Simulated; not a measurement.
Here is a calculation.

The input input:

```
crystal:
  lattice:
    - [3.9274424298, 0.0, 0.0]
    - [-1.9637212149, 3.4012649161, 0.0]
    - [0.0, 0.0, 5.02889425]
  atoms:
    - { symbol: Te, position: [0.0, 0.0, 0.73054879] }
    - { symbol: Pd, position: [0.3333333333, 0.6666666667, 0.00891063] }
    - { symbol: Se, position: [0.6666666667, 0.3333333333, 0.26054058] }
hamiltonian:
  xc: hse06
  pseudopotentials: { kind: paw }
kpoints:
  mp_grid: { grid: [6, 6, 4] }
  band_path:
    path:
      - [[0.0, 0.0, 0.0], [0.5, 0.0, 0.0], [0.3333333333, 0.3333333333, 0.0], [0.0, 0.0, 0.0], [0.0, 0.0, 0.5], [0.5, 0.0, 0.5], [0.3333333333, 0.3333333333, 0.5], [0.0, 0.0, 0.5]]
      - [[0.5, 0.0, 0.5], [0.5, 0.0, 0.0]]
      - [[0.3333333333, 0.3333333333, 0.0], [0.3333333333, 0.3333333333, 0.5]]
    npoints: 4
scf:
  occupations: { method: fermi_dirac, width: 0.05 }
  n_extra_bands: 7
output:
  forces: true
  stress: true
  eigenvalues: true
  fatbands: false
```

Task: Estimate the largest force.

Result: 0.217 eV/Å.

Task: Predict the pressure.

Result: -1.9 GPa.

Task: What does it give for the band gap on the k mesh?

Result: None (metal or under the smearing width).

Forces on the atoms (eV/Å):
```
Te   0.000  0.000  0.217
Pd   0.000  0.000 -0.002
Se   0.000  0.000 -0.216
```

Caveat: spin-orbit coupling is left out, which moves the levels of the heavy elements; the PAW data sets come from PBE, with cores solved anew for the run's functional, which leaves a small shift of forces and pressure; the thresholds are loose for stress.

The HSE06 band structure behind this (3 atoms in its input) took 1.7 min (wall time) on one NVIDIA H100 GPU, with 2 threads of AMD EPYC 7R13 (Zen 3). The host was shared, so the time is rough. The program was a development build.
